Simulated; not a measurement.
# AlPF₆: inputs that go wrong

3 inputs were typed for AlPF₆. Each is run as it stands; the log then has to tell whether the result can be used.

Program: an electronic-structure code, Gaussian basis. Level of theory: the settings change from run to run. These are calculated values, not measurements.

## (1) The relaxed structure

The structure was relaxed beforehand with PBE0-D4 in a triple-zeta def2 set.

SMILES `[F][Al-]([F])([F])[P+](F)(F)F`, 8 atoms, charge 0, spin multiplicity 1.

Atoms are counted from 1 here; the program's logs count them from 0.

Bond lengths: F1–Al2 1.645 Å, Al2–F3 1.645 Å, Al2–F4 1.645 Å, Al2–P5 2.537 Å, P5–F6 1.541 Å, P5–F7 1.541 Å, P5–F8 1.541 Å. Angles: F1–Al2–F3 118.8°, F1–Al2–F4 118.7°, F1–Al2–P5 96.5°, F3–Al2–F4 118.7°, F3–Al2–P5 96.5°, F4–Al2–P5 96.4°, Al2–P5–F6 117.2°, Al2–P5–F7 117.2°, Al2–P5–F8 117.2°, F6–P5–F7 100.8°, F6–P5–F8 100.8°, F7–P5–F8 100.8°.

## (2) Try 1

Input file in.yaml:

```yaml
crystal:
  periodic: [false, false, false]
  atoms:
    - {symbol: F, position_ang: [-0.129906, -1.850767, 1.457083]}
    - {symbol: Al, position_ang: [0.833215, -1.046356, 0.267387]}
    - {symbol: F, position_ang: [2.214086, -0.327177, 0.650474]}
    - {symbol: F, position_ang: [0.899784, -1.960383, -1.323303]}
    - {symbol: P, position_ang: [-0.667828, 0.756138, -0.296550]}
    - {symbol: F, position_ang: [-1.082950, 1.610303, 1.014297]}
    - {symbol: F, position_ang: [-0.262602, 1.813222, -1.353365]}
    - {symbol: F, position_ang: [-2.030140, 0.541721, -0.646560]}
basis:
  gaussian: {orbitals: def2-SVPD}
hamiltonian: {xc: {name: PBE0}, dispersion: rvv10}
accuracy: high
scf: {lower_state_search: off}
```

Command:

```console
> dft run in.yaml --threads 4 --pin off --events-out ev --progress --plain --max-ram 11315MiB
```

The log of the run:

```text
Error: inconsistent input (hamiltonian.dispersion, hamiltonian.xc): `dispersion: rvv10` has no transferable b for PBE exchange — Sabatini et al. (2013) fitted b=6.3 to rPW86, and the PBE refits of Peng & Perdew (2017) are task-dependent (b=6.6 S22 / b=10.0 layered). Use `xc: {exchange: rpw86, correlation: pbe}` for the original rVV10 or `xc: r2scan` for the r²SCAN+rVV10 pairing
```

Wall time 0.05 s (4 threads of AMD EPYC 9R45, shared host).

Diagnosis: The program refused the input. The dispersion term doesn't go with the functional. Its coordinates are also moved off the relaxed structure (shortest distance 1.42 Å, against 1.54 Å), and have to be restored too. To mend it, leave the dispersion key out, or pick one that has parameters for this functional.

## (3) Try 2

Input file in.yaml:

```yaml
crystal:
  periodic: [false, false, false]
  atoms:
    - {symbol: F, position_ang: [-0.091803, -1.818215, 1.441054]}
    - {symbol: Al, position_ang: [0.852180, -1.158821, 0.266342]}
    - {symbol: F, position_ang: [2.188908, -0.308823, 0.709648]}
    - {symbol: F, position_ang: [0.783436, -1.790253, -1.251064]}
    - {symbol: P, position_ang: [-0.625453, 0.850640, -0.195090]}
    - {symbol: F, position_ang: [-0.895599, 1.811749, 0.979096]}
    - {symbol: F, position_ang: [-0.148540, 1.841938, -1.274564]}
    - {symbol: F, position_ang: [-2.063128, 0.571787, -0.675400]}
basis:
  gaussian: {orbitals: cc-pVDZ}
hamiltonian: {xc: {name: M06-2X}}
```

The command is unchanged.

The log of the run:

```text
Error: YAML parse error: error: line 14 column 19: hamiltonian.xc: no functional is named "M06-2X"; the names, which are not case-sensitive, are SVWN5, SPW92, PBE, PBE0, PBEsol, revPBE, revPBE0, RPBE, rPW86-PBE, HSE06, wPBEh, LC-wPBE, HISS, HF, BLYP, B3LYP, B3LYP5, BHLYP, CAM-B3LYP, r2SCAN, r2SCANh, r2SCAN0, r2SCAN50, B97, wB97, wB97X, wB97X-V, B97M-V, wB97M-V, B2PLYP, B2GP-PLYP, PBE0-DH, PBE-QIDH
  --> <input>:14:19
   |
12 | basis:
13 |   gaussian: {orbitals: cc-pVDZ}
14 | hamiltonian: {xc: {name: M06-2X}}
   |                   ^ hamiltonian.xc: no functional is named "M06-2X"; the names, which are not case-sensitive, are SVWN5, SPW92, PBE, PBE0, PBEsol, revPBE, revPBE0, RPBE, rPW86-PBE, HSE06, wPBEh, LC-wPBE, HISS, HF, BLYP, B3LYP, B3LYP5, BHLYP, CAM-B3LYP, r2SCAN, r2SCANh, r2SCAN0, r2SCAN50, B97, wB97, wB97X, wB97X-V, B97M-V, wB97M-V, B2PLYP, B2GP-PLYP, PBE0-DH, PBE-QIDH
```

Run time: 0.05 s. Hardware: 4 threads of AMD EPYC 9R45, shared host.

Diagnosis: Refused before any calculation. The method's name isn't one that the program takes here. Fix: name a functional that the program knows.

## (4) Try 3

Input file in.yaml:

```yaml
crystal:
  periodic: [false, false, false]
  atoms:
    - {symbol: F, position_ang: [-0.055082, -1.090929, 0.864632]}
    - {symbol: Al, position_ang: [0.511308, -0.695293, 0.159805]}
    - {symbol: F, position_ang: [1.532235, -0.185294, 0.496754]}
    - {symbol: F, position_ang: [0.470062, -1.074152, -0.875745]}
    - {symbol: P, position_ang: [-0.375272, 0.510384, -0.136563]}
    - {symbol: F, position_ang: [-0.626920, 1.087049, 0.685367]}
    - {symbol: F, position_ang: [-0.103978, 1.289357, -0.764738]}
    - {symbol: F, position_ang: [-1.237877, 0.343072, -0.472780]}
basis:
  gaussian: {orbitals: "6-31G*"}
hamiltonian: {xc: {name: SVWN5}}
accuracy: high
output: {forces: true}
```

Same command.

The log of the run (excerpt; [...] marks lines left out):

```text
Functional definition: SVWN5
  name "SVWN5"
  cite "Dirac, Proc. Camb. Phil. Soc. 26, 376 (1930) doi:10.1017/S0305004100016108"
  cite "Slater, Phys. Rev. 81, 385 (1951) doi:10.1103/PhysRev.81.385"
  cite "Vosko, Wilk & Nusair, Can. J. Phys. 58, 1200 (1980) doi:10.1139/p80-159"
[...]
2747 factors; integrals over basis functions are off by at most 3.6e-9 eV
[...]
mean field -31883.65068829 eV, -1171.7025512799 hartree, gradient 1.8e-8 eV, S^2 0.000000; 0 other end points of the search recorded, 0 dependent functions left out
[...]
reference -31883.65069186 eV, -1171.7025514111 hartree; 41, 41 occupied and 87, 87 virtual orbitals, 2747 factors
Total energy: -31883.65069186 eV, -1171.7025514111 hartree
Atom 0 at    -0.055082    -1.090929     0.864632 Å, force  -100.625604   -74.114260   127.414551 eV/Å
Atom 1 at     0.511308    -0.695293     0.159805 Å, force    79.711582    44.460632   -46.079378 eV/Å
Atom 2 at     1.532235    -0.185294     0.496754 Å, force    52.515080    23.759555    17.232663 eV/Å
Atom 3 at     0.470062    -1.074152    -0.875745 Å, force    -1.613666   -36.273865   -89.733313 eV/Å
Atom 4 at    -0.375272     0.510384    -0.136563 Å, force   157.110718   -72.779296    42.236966 eV/Å
Atom 5 at    -0.626920     1.087049     0.685367 Å, force   -27.247898    70.748407   114.171490 eV/Å
Atom 6 at    -0.103978     1.289357    -0.764738 Å, force    44.509154    96.820672   -83.857310 eV/Å
Atom 7 at    -1.237877     0.343072    -0.472780 Å, force  -204.359366   -52.621845   -81.385668 eV/Å
Dipole moment:    -0.585505     0.473803    -0.163613 e Å
```

Wall time 2.3 s (4 threads of AMD EPYC 9R45, shared host); peak memory 0.46 GiB.

What is wrong: It ended without an error, which proves nothing about the input. The geometry is squeezed well below its size. The shortest distance is 0.94 Å (P5–F8), against 1.54 Å in the relaxed molecule. Its energy is no property of the relaxed molecule. Cure: use the relaxed coordinates.

## (5) How the tries ended

| try | level | ended | cause | time |
| --- | --- | --- | --- | --- |
| 1 | PBE0/def2-SVPD | refused | the dispersion term doesn't go with the functional | 0.05 s |
| 2 | M06-2X/cc-pVDZ | refused | the method's name isn't one that the program takes here | 0.05 s |
| 3 | SVWN5/6-31G* | converged | the geometry is squeezed well below its size | 2.3 s |

**Reading.** 2 refused, 1 converged. A refusal costs next to no computing time. The dangerous case is the input that converges on a wrong geometry, charge, spin, basis or grid: often only a look at the input shows it.
